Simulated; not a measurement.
# B2O3: the cost of one run

Computed with an electronic-structure code (DFT LDA, scalar-relativistic, plane waves, PAW, unless a step's input says otherwise).

## Step 1: Starting point

The structure is orthorhombic, space group Cmc2_1 (No. 36). Conventional cell: a = 7.803 Å, b = 4.613 Å, c = 4.129 Å, α = 90.00°, β = 90.00°, γ = 90.00°. Around B (site symmetry 1) lie 4 O at 1.37 to 1.51 Å. O (site symmetry m) has 2 B at 1.37 Å as nearest neighbours. Around O (site symmetry 1) lie 3 B at 1.51 Å.

Coordinates:

```
B O
1.0
     3.90150   -2.30650    0.00000
     3.90150    2.30650    0.00000
     0.00000    0.00000    4.12900
B O
4 6
Direct
  0.99600 0.67480 0.56650
  0.00400 0.32520 0.06650
  0.67480 0.99600 0.06650
  0.32520 0.00400 0.56650
  0.24750 0.75250 0.50000
  0.75250 0.24750 0.00000
  0.07870 0.33910 0.41980
  0.92130 0.66090 0.91980
  0.33910 0.07870 0.91980
  0.66090 0.92130 0.41980
```

The structure rests on an entry of the Crystallography Open Database; cell or positions may have been set otherwise for this series.

## Step 2: Cell and atoms relaxed at 0 GPa

Input file input.yaml:

```yaml
crystal:
  lattice:
    - [3.9015, -2.3065, 0.0]
    - [3.9015, 2.3065, 0.0]
    - [0.0, 0.0, 4.129]
  atoms:
    - { symbol: B, position: [0.996, 0.6748, 0.5665] }
    - { symbol: B, position: [0.004, 0.3252, 0.0665] }
    - { symbol: B, position: [0.6748, 0.996, 0.0665] }
    - { symbol: B, position: [0.3252, 0.004, 0.5665] }
    - { symbol: O, position: [0.2475, 0.7525, 0.5] }
    - { symbol: O, position: [0.7525, 0.2475, 0.0] }
    - { symbol: O, position: [0.0787, 0.3391, 0.4198] }
    - { symbol: O, position: [0.9213, 0.6609, 0.9198] }
    - { symbol: O, position: [0.3391, 0.0787, 0.9198] }
    - { symbol: O, position: [0.6609, 0.9213, 0.4198] }
scf:
  occupations: { method: fixed }
output:
  forces: true
  stress: true
  eigenvalues: true
  write_density: true
  write_potential: true
  elf: true
  volumetric_format: npy
hamiltonian:
  xc: lda
basis:
  ecutwfc: 600
kpoints:
  mp_grid: { grid: [6, 6, 6] }
relax:
  f_tol: 0.002
  max_steps: 60
  cell: { stress_tol: 0.02, p_target: 0 }
```

The run is started by

```
$ dft run input.yaml --threads 4 --pin off --max-ram 10240MiB --backend cpu --events-out ev --progress --plain --runs-dir out
```

What time and memory should one allow on 4 threads of AMD EPYC 7R43 (Zen 3), shared host?

About 43 s, with a peak of 0.52 GiB.
